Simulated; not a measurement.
# WO (quintet): PBE, BLYP, r2SCAN, B97M-V, PBE0, B3LYP over vertical spin and charge gaps, def2-QZVPP

How well do these functionals follow the top wave-function level for WO (quintet) over vertical spin and charge gaps?

Method: def2-QZVPP, all electrons in the functionals; program: unnamed code, Gaussian basis.

Plan: PBE, BLYP, r2SCAN, B97M-V, PBE0, B3LYP, at charge 0, quintet; charge 0, triplet; charge 0, septet; charge 1, quartet; charge 1, sextet.

## Step 1: The system

The geometry is a PBE0/def2-TZVP stationary point (not a proven minimum). No spin-orbit coupling is included. Elements past krypton take def2 core potentials.

2 atoms, charge 0, spin multiplicity 5.

Atoms are counted from 1 here; the program's logs count them from 0.

Bond lengths: W1–O2 1.703 Å.

No dispersion term is added; B97M-V holds VV10 nonlocal correlation. B3LYP takes the VWN-RPA correlation.

The geometry shown and the zero of energy belong to the point charge 0, quintet. The yardstick, UCCSD(T), and other wave-function levels (R restricted, U unrestricted, valence and pair active spaces) come from earlier runs.

## Step 2: PBE, charge 0, quintet

Input file in.yaml:

```yaml
crystal:
  periodic: [false, false, false]
  atoms:
    - {symbol: W, position_ang: [0.000000, 0.000000, 0.000000]}
    - {symbol: O, position_ang: [0.000000, 0.000000, 1.703200]}
basis:
  gaussian: {orbitals: "def2-QZVPP.json"}
magnetization: {spin_polarized: true, initial_magnetization: 4}
hamiltonian: {xc: {name: PBE}}
output: {orbitals: {seedname: orbitals}}
```

On the command line:

```console
dft run in.yaml --threads 2 --pin off --events-out ev --progress --plain --max-ram 24576MiB --backend cuda --devices 0, --max-vram 18GiB
```

What it wrote, shortened:

```text
Functional definition: PBE
  name "PBE"
  cite "Perdew, Burke & Ernzerhof, Phys. Rev. Lett. 77, 3865 (1996) doi:10.1103/PhysRevLett.77.3865"
  parent pbe
[...]
597 factors; their error is unknown
[...]
mean field -3870.49195477 eV, -142.2379558240 hartree, gradient 7.8e-6 eV, S^2 6.022443; 10 other end points of the search recorded, 0 dependent functions left out
reference -3870.49199654 eV, -142.2379573593 hartree; 13, 9 occupied and 125, 129 virtual orbitals, 597 factors
Total energy: -3870.49199654 eV, -142.2379573593 hartree
```

Run time: 10 s. Hardware: 1 × H100 (card shared with other runs) with 2 threads of AMD EPYC 7R13, shared host; peak host memory 0.78 GiB.

From the report: ⟨S²⟩ of the determinant 6.022 (pure quintet: 6.00).

## Step 3: PBE, charge 0, triplet

in.yaml: that of step 2 with these lines changed.

```diff
@@ -7,3 +7,3 @@
   gaussian: {orbitals: "def2-QZVPP.json"}
-magnetization: {spin_polarized: true, initial_magnetization: 4}
+magnetization: {spin_polarized: true, initial_magnetization: 2}
 hamiltonian: {xc: {name: PBE}}
```

The command is unchanged.

What it wrote, shortened:

```text
Functional definition: PBE
  name "PBE"
  cite "Perdew, Burke & Ernzerhof, Phys. Rev. Lett. 77, 3865 (1996) doi:10.1103/PhysRevLett.77.3865"
  parent pbe
[...]
597 factors; their error is unknown
[...]
mean field -3871.07615344 eV, -142.2594247294 hartree, gradient 1.4e-5 eV, S^2 2.055441; 12 other end points of the search recorded, 0 dependent functions left out
reference -3871.07619092 eV, -142.2594261066 hartree; 12, 10 occupied and 126, 128 virtual orbitals, 597 factors
Total energy: -3871.07619092 eV, -142.2594261066 hartree
```

Wall time 23 s (1 × H100 (card shared with other runs) with 2 threads of AMD EPYC 7R13, shared host); peak host memory 0.79 GiB.

From the report: ⟨S²⟩ of the determinant 2.055 (pure triplet: 2.00).

From charge 0, quintet: -0.584 eV.

## Step 4: PBE, charge 0, septet

in.yaml: that of step 3 with these lines changed.

```diff
@@ -7,3 +7,3 @@
   gaussian: {orbitals: "def2-QZVPP.json"}
-magnetization: {spin_polarized: true, initial_magnetization: 2}
+magnetization: {spin_polarized: true, initial_magnetization: 6}
 hamiltonian: {xc: {name: PBE}}
```

The command is unchanged.

What it wrote, shortened:

```text
Functional definition: PBE
  name "PBE"
  cite "Perdew, Burke & Ernzerhof, Phys. Rev. Lett. 77, 3865 (1996) doi:10.1103/PhysRevLett.77.3865"
  parent pbe
[...]
597 factors; their error is unknown
[...]
mean field -3865.65752533 eV, -142.0602938192 hartree, gradient 7.8e-6 eV, S^2 12.003945; 10 other end points of the search recorded, 0 dependent functions left out
reference -3865.65756845 eV, -142.0602954037 hartree; 14, 8 occupied and 124, 130 virtual orbitals, 597 factors
Total energy: -3865.65756845 eV, -142.0602954037 hartree
```

Run time: 8 s. Hardware: 1 × H100 (card shared with other runs) with 2 threads of AMD EPYC 7R13, shared host; peak host memory 0.78 GiB.

From the report: ⟨S²⟩ of the determinant 12.004 (pure septet: 12.00).

From charge 0, quintet: +4.834 eV.

## Step 5: PBE, charge 1, quartet

in.yaml: that of step 4 with these lines changed.

```diff
@@ -7,3 +7,4 @@
   gaussian: {orbitals: "def2-QZVPP.json"}
-magnetization: {spin_polarized: true, initial_magnetization: 6}
+total_charge: 1
+magnetization: {spin_polarized: true, initial_magnetization: 3}
 hamiltonian: {xc: {name: PBE}}
```

Same command.

What it wrote, shortened:

```text
Functional definition: PBE
  name "PBE"
  cite "Perdew, Burke & Ernzerhof, Phys. Rev. Lett. 77, 3865 (1996) doi:10.1103/PhysRevLett.77.3865"
  parent pbe
[...]
597 factors; their error is unknown
[...]
mean field -3863.35320563 eV, -141.9756116321 hartree, gradient 8.1e-5 eV, S^2 3.791352; 2 other end points of the search recorded, 0 dependent functions left out
reference -3863.35324111 eV, -141.9756129361 hartree; 12, 9 occupied and 126, 129 virtual orbitals, 597 factors
Total energy: -3863.35324111 eV, -141.9756129361 hartree
```

Run time: 13 s. Hardware: 1 × H100 (card shared with other runs) with 2 threads of AMD EPYC 7R13, shared host; peak host memory 0.78 GiB.

From the report: ⟨S²⟩ of the determinant 3.791 (pure quartet: 3.75).

From charge 0, quintet: +7.139 eV.

## Step 6: PBE, charge 1, sextet

in.yaml: that of step 5 with these lines changed.

```diff
@@ -8,3 +8,3 @@
 total_charge: 1
-magnetization: {spin_polarized: true, initial_magnetization: 3}
+magnetization: {spin_polarized: true, initial_magnetization: 5}
 hamiltonian: {xc: {name: PBE}}
```

Same command.

What it wrote, shortened:

```text
Functional definition: PBE
  name "PBE"
  cite "Perdew, Burke & Ernzerhof, Phys. Rev. Lett. 77, 3865 (1996) doi:10.1103/PhysRevLett.77.3865"
  parent pbe
[...]
597 factors; their error is unknown
[...]
mean field -3858.62641565 eV, -141.8019053044 hartree, gradient 1.1e-5 eV, S^2 8.756431; 12 other end points of the search recorded, 0 dependent functions left out
reference -3858.62645262 eV, -141.8019066627 hartree; 13, 8 occupied and 125, 130 virtual orbitals, 597 factors
Total energy: -3858.62645262 eV, -141.8019066627 hartree
```

Run time: 22 s. Hardware: 1 × H100 (card shared with other runs) with 2 threads of AMD EPYC 7R13, shared host; peak host memory 0.79 GiB.

From the report: ⟨S²⟩ of the determinant 8.756 (pure sextet: 8.75).

From charge 0, quintet: +11.866 eV.

## Step 7: BLYP, charge 0, quintet

Input file in.yaml:

```yaml
crystal:
  periodic: [false, false, false]
  atoms:
    - {symbol: W, position_ang: [0.000000, 0.000000, 0.000000]}
    - {symbol: O, position_ang: [0.000000, 0.000000, 1.703200]}
basis:
  gaussian: {orbitals: "def2-QZVPP.json"}
magnetization: {spin_polarized: true, initial_magnetization: 4}
hamiltonian: {xc: {name: BLYP}}
```

Same command.

What it wrote, shortened:

```text
Functional definition: BLYP
  name "BLYP"
  cite "Becke, Phys. Rev. A 38, 3098 (1988) doi:10.1103/PhysRevA.38.3098"
  cite "Lee, Yang & Parr, Phys. Rev. B 37, 785 (1988) doi:10.1103/PhysRevB.37.785"
[...]
597 factors; their error is unknown
[...]
mean field -3870.92252295 eV, -142.2537789129 hartree, gradient 4.5e-5 eV, S^2 6.012741; 9 other end points of the search recorded, 0 dependent functions left out
reference -3870.92276970 eV, -142.2537879808 hartree; 13, 9 occupied and 125, 129 virtual orbitals, 597 factors
Total energy: -3870.92276970 eV, -142.2537879808 hartree
```

Run time: 16 s. Hardware: 1 × H100 (card shared with other runs) with 2 threads of AMD EPYC 7R13, shared host; peak host memory 0.78 GiB.

From the report: ⟨S²⟩ of the determinant 6.013 (pure quintet: 6.00).

## Step 8: BLYP, charge 0, triplet

in.yaml: that of step 7 with these lines changed.

```diff
@@ -7,3 +7,3 @@
   gaussian: {orbitals: "def2-QZVPP.json"}
-magnetization: {spin_polarized: true, initial_magnetization: 4}
+magnetization: {spin_polarized: true, initial_magnetization: 2}
 hamiltonian: {xc: {name: BLYP}}
```

The command is unchanged.

What it wrote, shortened:

```text
Functional definition: BLYP
  name "BLYP"
  cite "Becke, Phys. Rev. A 38, 3098 (1988) doi:10.1103/PhysRevA.38.3098"
  cite "Lee, Yang & Parr, Phys. Rev. B 37, 785 (1988) doi:10.1103/PhysRevB.37.785"
[...]
597 factors; their error is unknown
[...]
mean field -3871.86946760 eV, -142.2885784871 hartree, gradient 3.4e-5 eV, S^2 2.036928; 10 other end points of the search recorded, 0 dependent functions left out
reference -3871.86970936 eV, -142.2885873715 hartree; 12, 10 occupied and 126, 128 virtual orbitals, 597 factors
Total energy: -3871.86970936 eV, -142.2885873715 hartree
```

Wall time 23 s (1 × H100 (card shared with other runs) with 2 threads of AMD EPYC 7R13, shared host); peak host memory 0.79 GiB.

From the report: ⟨S²⟩ of the determinant 2.037 (pure triplet: 2.00).

From charge 0, quintet: -0.947 eV.

## Step 9: BLYP, charge 0, septet

in.yaml: that of step 8 with these lines changed.

```diff
@@ -7,3 +7,3 @@
   gaussian: {orbitals: "def2-QZVPP.json"}
-magnetization: {spin_polarized: true, initial_magnetization: 2}
+magnetization: {spin_polarized: true, initial_magnetization: 6}
 hamiltonian: {xc: {name: BLYP}}
```

Launched as before.

What it wrote, shortened:

```text
Functional definition: BLYP
  name "BLYP"
  cite "Becke, Phys. Rev. A 38, 3098 (1988) doi:10.1103/PhysRevA.38.3098"
  cite "Lee, Yang & Parr, Phys. Rev. B 37, 785 (1988) doi:10.1103/PhysRevB.37.785"
[...]
597 factors; their error is unknown
[...]
mean field -3865.92635641 eV, -142.0701731792 hartree, gradient 1.3e-5 eV, S^2 12.002744; 14 other end points of the search recorded, 0 dependent functions left out
reference -3865.92660681 eV, -142.0701823813 hartree; 14, 8 occupied and 124, 130 virtual orbitals, 597 factors
Total energy: -3865.92660681 eV, -142.0701823813 hartree
```

Run time: 9.5 s. Hardware: 1 × H100 (card shared with other runs) with 2 threads of AMD EPYC 7R13, shared host; peak host memory 0.79 GiB.

From the report: ⟨S²⟩ of the determinant 12.003 (pure septet: 12.00).

From charge 0, quintet: +4.996 eV.

## Step 10: BLYP, charge 1, quartet

in.yaml: that of step 9 with these lines changed.

```diff
@@ -7,3 +7,4 @@
   gaussian: {orbitals: "def2-QZVPP.json"}
-magnetization: {spin_polarized: true, initial_magnetization: 6}
+total_charge: 1
+magnetization: {spin_polarized: true, initial_magnetization: 3}
 hamiltonian: {xc: {name: BLYP}}
```

Same command.

What it wrote, shortened:

```text
Functional definition: BLYP
  name "BLYP"
  cite "Becke, Phys. Rev. A 38, 3098 (1988) doi:10.1103/PhysRevA.38.3098"
  cite "Lee, Yang & Parr, Phys. Rev. B 37, 785 (1988) doi:10.1103/PhysRevB.37.785"
[...]
597 factors; their error is unknown
[...]
mean field -3863.96711126 eV, -141.9981722477 hartree, gradient 1.6e-5 eV, S^2 3.775654; 2 other end points of the search recorded, 0 dependent functions left out
reference -3863.96735011 eV, -141.9981810254 hartree; 12, 9 occupied and 126, 129 virtual orbitals, 597 factors
Total energy: -3863.96735011 eV, -141.9981810254 hartree
```

It took 18 s on 1 × H100 (card shared with other runs) with 2 threads of AMD EPYC 7R13, shared host; peak host memory 0.77 GiB.

From the report: ⟨S²⟩ of the determinant 3.776 (pure quartet: 3.75).

From charge 0, quintet: +6.955 eV.

## Step 11: BLYP, charge 1, sextet

in.yaml: that of step 10 with these lines changed.

```diff
@@ -8,3 +8,3 @@
 total_charge: 1
-magnetization: {spin_polarized: true, initial_magnetization: 3}
+magnetization: {spin_polarized: true, initial_magnetization: 5}
 hamiltonian: {xc: {name: BLYP}}
```

Same command.

What it wrote, shortened:

```text
Functional definition: BLYP
  name "BLYP"
  cite "Becke, Phys. Rev. A 38, 3098 (1988) doi:10.1103/PhysRevA.38.3098"
  cite "Lee, Yang & Parr, Phys. Rev. B 37, 785 (1988) doi:10.1103/PhysRevB.37.785"
[...]
597 factors; their error is unknown
[...]
mean field -3859.12644513 eV, -141.8202810486 hartree, gradient 1.5e-5 eV, S^2 8.753481; 13 other end points of the search recorded, 0 dependent functions left out
reference -3859.12668541 eV, -141.8202898786 hartree; 13, 8 occupied and 125, 130 virtual orbitals, 597 factors
Total energy: -3859.12668541 eV, -141.8202898786 hartree
```

Run time: 30 s. Hardware: 1 × H100 (card shared with other runs) with 2 threads of AMD EPYC 7R13, shared host; peak host memory 0.79 GiB.

From the report: ⟨S²⟩ of the determinant 8.753 (pure sextet: 8.75).

From charge 0, quintet: +11.796 eV.

## Step 12: r2SCAN, charge 0, quintet

Input file in.yaml:

```yaml
crystal:
  periodic: [false, false, false]
  atoms:
    - {symbol: W, position_ang: [0.000000, 0.000000, 0.000000]}
    - {symbol: O, position_ang: [0.000000, 0.000000, 1.703200]}
basis:
  gaussian: {orbitals: "def2-QZVPP.json"}
magnetization: {spin_polarized: true, initial_magnetization: 4}
hamiltonian: {xc: {name: r2SCAN}}
```

Launched as before.

What it wrote, shortened:

```text
Functional definition: r2SCAN
  name "r2SCAN"
  cite "Furness, Kaplan, Ning, Perdew & Sun, J. Phys. Chem. Lett. 11, 8208 (2020) doi:10.1021/acs.jpclett.0c02405"
  cite "Furness, Kaplan, Ning, Perdew & Sun, J. Phys. Chem. Lett. 11, 9248 (2020) doi:10.1021/acs.jpclett.0c03077"
  parent r2scan
[...]
597 factors; their error is unknown
[...]
mean field -3871.59202063 eV, -142.2783824989 hartree, gradient 4.9e-5 eV, S^2 6.035372; 6 other end points of the search recorded, 0 dependent functions left out
reference -3871.59203894 eV, -142.2783831718 hartree; 13, 9 occupied and 125, 129 virtual orbitals, 597 factors
Total energy: -3871.59203894 eV, -142.2783831718 hartree
```

Wall time 15 s (1 × H100 (card shared with other runs) with 2 threads of AMD EPYC 7R13, shared host); peak host memory 0.81 GiB.

From the report: ⟨S²⟩ of the determinant 6.035 (pure quintet: 6.00).

## Step 13: r2SCAN, charge 0, triplet

in.yaml: that of step 12 with these lines changed.

```diff
@@ -7,3 +7,3 @@
   gaussian: {orbitals: "def2-QZVPP.json"}
-magnetization: {spin_polarized: true, initial_magnetization: 4}
+magnetization: {spin_polarized: true, initial_magnetization: 2}
 hamiltonian: {xc: {name: r2SCAN}}
```

Same command.

What it wrote, shortened:

```text
Functional definition: r2SCAN
  name "r2SCAN"
  cite "Furness, Kaplan, Ning, Perdew & Sun, J. Phys. Chem. Lett. 11, 8208 (2020) doi:10.1021/acs.jpclett.0c02405"
  cite "Furness, Kaplan, Ning, Perdew & Sun, J. Phys. Chem. Lett. 11, 9248 (2020) doi:10.1021/acs.jpclett.0c03077"
  parent r2scan
[...]
597 factors; their error is unknown
[...]
mean field -3871.74559292 eV, -142.2840261762 hartree, gradient 1.1e-5 eV, S^2 2.172304; 10 other end points of the search recorded, 0 dependent functions left out
reference -3871.74561442 eV, -142.2840269666 hartree; 12, 10 occupied and 126, 128 virtual orbitals, 597 factors
Total energy: -3871.74561442 eV, -142.2840269666 hartree
```

Wall time 24 s (1 × H100 (card shared with other runs) with 2 threads of AMD EPYC 7R13, shared host); peak host memory 0.83 GiB.

From the report: ⟨S²⟩ of the determinant 2.172 (pure triplet: 2.00).

From charge 0, quintet: -0.154 eV.

## Step 14: r2SCAN, charge 0, septet

in.yaml: that of step 13 with these lines changed.

```diff
@@ -7,3 +7,3 @@
   gaussian: {orbitals: "def2-QZVPP.json"}
-magnetization: {spin_polarized: true, initial_magnetization: 2}
+magnetization: {spin_polarized: true, initial_magnetization: 6}
 hamiltonian: {xc: {name: r2SCAN}}
```

Launched as before.

What it wrote, shortened:

```text
Functional definition: r2SCAN
  name "r2SCAN"
  cite "Furness, Kaplan, Ning, Perdew & Sun, J. Phys. Chem. Lett. 11, 8208 (2020) doi:10.1021/acs.jpclett.0c02405"
  cite "Furness, Kaplan, Ning, Perdew & Sun, J. Phys. Chem. Lett. 11, 9248 (2020) doi:10.1021/acs.jpclett.0c03077"
  parent r2scan
[...]
597 factors; their error is unknown
[...]
mean field -3867.19522742 eV, -142.1168033287 hartree, gradient 1.6e-5 eV, S^2 12.007333; 1 other end points of the search recorded, 0 dependent functions left out
reference -3867.19524681 eV, -142.1168040412 hartree; 14, 8 occupied and 124, 130 virtual orbitals, 597 factors
Total energy: -3867.19524681 eV, -142.1168040412 hartree
```

It took 6 s on 1 × H100 (card shared with other runs) with 2 threads of AMD EPYC 7R13, shared host; peak host memory 0.82 GiB.

From the report: ⟨S²⟩ of the determinant 12.007 (pure septet: 12.00).

From charge 0, quintet: +4.397 eV.

## Step 15: r2SCAN, charge 1, quartet

in.yaml: that of step 14 with these lines changed.

```diff
@@ -7,3 +7,4 @@
   gaussian: {orbitals: "def2-QZVPP.json"}
-magnetization: {spin_polarized: true, initial_magnetization: 6}
+total_charge: 1
+magnetization: {spin_polarized: true, initial_magnetization: 3}
 hamiltonian: {xc: {name: r2SCAN}}
```

Same command.

What it wrote, shortened:

```text
Functional definition: r2SCAN
  name "r2SCAN"
  cite "Furness, Kaplan, Ning, Perdew & Sun, J. Phys. Chem. Lett. 11, 8208 (2020) doi:10.1021/acs.jpclett.0c02405"
  cite "Furness, Kaplan, Ning, Perdew & Sun, J. Phys. Chem. Lett. 11, 9248 (2020) doi:10.1021/acs.jpclett.0c03077"
  parent r2scan
[...]
597 factors; their error is unknown
[...]
mean field -3864.32386973 eV, -142.0112828797 hartree, gradient 2.3e-5 eV, S^2 3.824718; 2 other end points of the search recorded, 0 dependent functions left out
reference -3864.32388072 eV, -142.0112832835 hartree; 12, 9 occupied and 126, 129 virtual orbitals, 597 factors
Total energy: -3864.32388072 eV, -142.0112832835 hartree
```

Wall time 21 s (1 × H100 (card shared with other runs) with 2 threads of AMD EPYC 7R13, shared host); peak host memory 0.81 GiB.

From the report: ⟨S²⟩ of the determinant 3.825 (pure quartet: 3.75).

From charge 0, quintet: +7.268 eV.

## Step 16: r2SCAN, charge 1, sextet

in.yaml: that of step 15 with these lines changed.

```diff
@@ -8,3 +8,3 @@
 total_charge: 1
-magnetization: {spin_polarized: true, initial_magnetization: 3}
+magnetization: {spin_polarized: true, initial_magnetization: 5}
 hamiltonian: {xc: {name: r2SCAN}}
```

Launched as before.

What it wrote, shortened:

```text
Functional definition: r2SCAN
  name "r2SCAN"
  cite "Furness, Kaplan, Ning, Perdew & Sun, J. Phys. Chem. Lett. 11, 8208 (2020) doi:10.1021/acs.jpclett.0c02405"
  cite "Furness, Kaplan, Ning, Perdew & Sun, J. Phys. Chem. Lett. 11, 9248 (2020) doi:10.1021/acs.jpclett.0c03077"
  parent r2scan
[...]
597 factors; their error is unknown
[...]
mean field -3860.09257317 eV, -141.8557855993 hartree, gradient 6.1e-6 eV, S^2 8.760633; 7 other end points of the search recorded, 0 dependent functions left out
reference -3860.09258437 eV, -141.8557860107 hartree; 13, 8 occupied and 125, 130 virtual orbitals, 597 factors
Total energy: -3860.09258437 eV, -141.8557860107 hartree
```

It took 18 s on 1 × H100 (card shared with other runs) with 2 threads of AMD EPYC 7R13, shared host; peak host memory 0.82 GiB.

From the report: ⟨S²⟩ of the determinant 8.761 (pure sextet: 8.75).

From charge 0, quintet: +11.499 eV.

## Step 17: B97M-V, charge 0, quintet

Input file in.yaml:

```yaml
crystal:
  periodic: [false, false, false]
  atoms:
    - {symbol: W, position_ang: [0.000000, 0.000000, 0.000000]}
    - {symbol: O, position_ang: [0.000000, 0.000000, 1.703200]}
basis:
  gaussian: {orbitals: "def2-QZVPP.json"}
magnetization: {spin_polarized: true, initial_magnetization: 4}
hamiltonian: {xc: {name: B97M-V}}
```

Launched as before.

What it wrote, shortened:

```text
Functional definition: B97M-V
  name "B97M-V"
  cite "Mardirossian & Head-Gordon, J. Chem. Phys. 142, 074111 (2015) doi:10.1063/1.4907719"
  cite "Becke, J. Chem. Phys. 107, 8554 (1997) doi:10.1063/1.475007"
  cite "Vydrov & Van Voorhis, J. Chem. Phys. 133, 244103 (2010) doi:10.1063/1.3521275"
  # Of w^i u^j: cxij and so on, Table III.
[...]
  gx(w, u) = cx00 + cx01*u + cx02*u^2 + (cx10 + cx11*u)*w
[...]
  gos(w, u) = cos00 + cos01*u + cos03*u^3 + cos10*w + cos32*w^3*u^2
[...]
      + integral(e_c_pw_mod_opposite_spin*gos(b97_w_opposite, b97_u_opposite)) + vv10(b, c)
597 factors; their error is unknown
[...]
mean field -3870.50553589 eV, -142.2384549211 hartree, gradient 5.3e-5 eV, S^2 6.041312; 6 other end points of the search recorded, 0 dependent functions left out
reference -3870.50559564 eV, -142.2384571169 hartree; 13, 9 occupied and 125, 129 virtual orbitals, 597 factors
Total energy: -3870.50559564 eV, -142.2384571169 hartree
```

It took 21 s on 1 × H100 (card shared with other runs) with 2 threads of AMD EPYC 7R13, shared host; peak host memory 0.87 GiB.

From the report: ⟨S²⟩ of the determinant 6.041 (pure quintet: 6.00).

## Step 18: B97M-V, charge 0, triplet

in.yaml: that of step 17 with these lines changed.

```diff
@@ -7,3 +7,3 @@
   gaussian: {orbitals: "def2-QZVPP.json"}
-magnetization: {spin_polarized: true, initial_magnetization: 4}
+magnetization: {spin_polarized: true, initial_magnetization: 2}
 hamiltonian: {xc: {name: B97M-V}}
```

Launched as before.

What it wrote, shortened:

```text
Functional definition: B97M-V
  name "B97M-V"
  cite "Mardirossian & Head-Gordon, J. Chem. Phys. 142, 074111 (2015) doi:10.1063/1.4907719"
  cite "Becke, J. Chem. Phys. 107, 8554 (1997) doi:10.1063/1.475007"
  cite "Vydrov & Van Voorhis, J. Chem. Phys. 133, 244103 (2010) doi:10.1063/1.3521275"
  # Of w^i u^j: cxij and so on, Table III.
[...]
  gx(w, u) = cx00 + cx01*u + cx02*u^2 + (cx10 + cx11*u)*w
[...]
  gos(w, u) = cos00 + cos01*u + cos03*u^3 + cos10*w + cos32*w^3*u^2
[...]
      + integral(e_c_pw_mod_opposite_spin*gos(b97_w_opposite, b97_u_opposite)) + vv10(b, c)
597 factors; their error is unknown
[...]
mean field -3870.95271892 eV, -142.2548885943 hartree, gradient 1.3e-5 eV, S^2 2.091149; 8 other end points of the search recorded, 0 dependent functions left out
reference -3870.95277417 eV, -142.2548906246 hartree; 12, 10 occupied and 126, 128 virtual orbitals, 597 factors
Total energy: -3870.95277417 eV, -142.2548906246 hartree
```

Wall time 13 s (1 × H100 (card shared with other runs) with 2 threads of AMD EPYC 7R13, shared host); peak host memory 0.9 GiB.

From the report: ⟨S²⟩ of the determinant 2.091 (pure triplet: 2.00).

From charge 0, quintet: -0.447 eV.

(Part 1 of 2 ends here.)
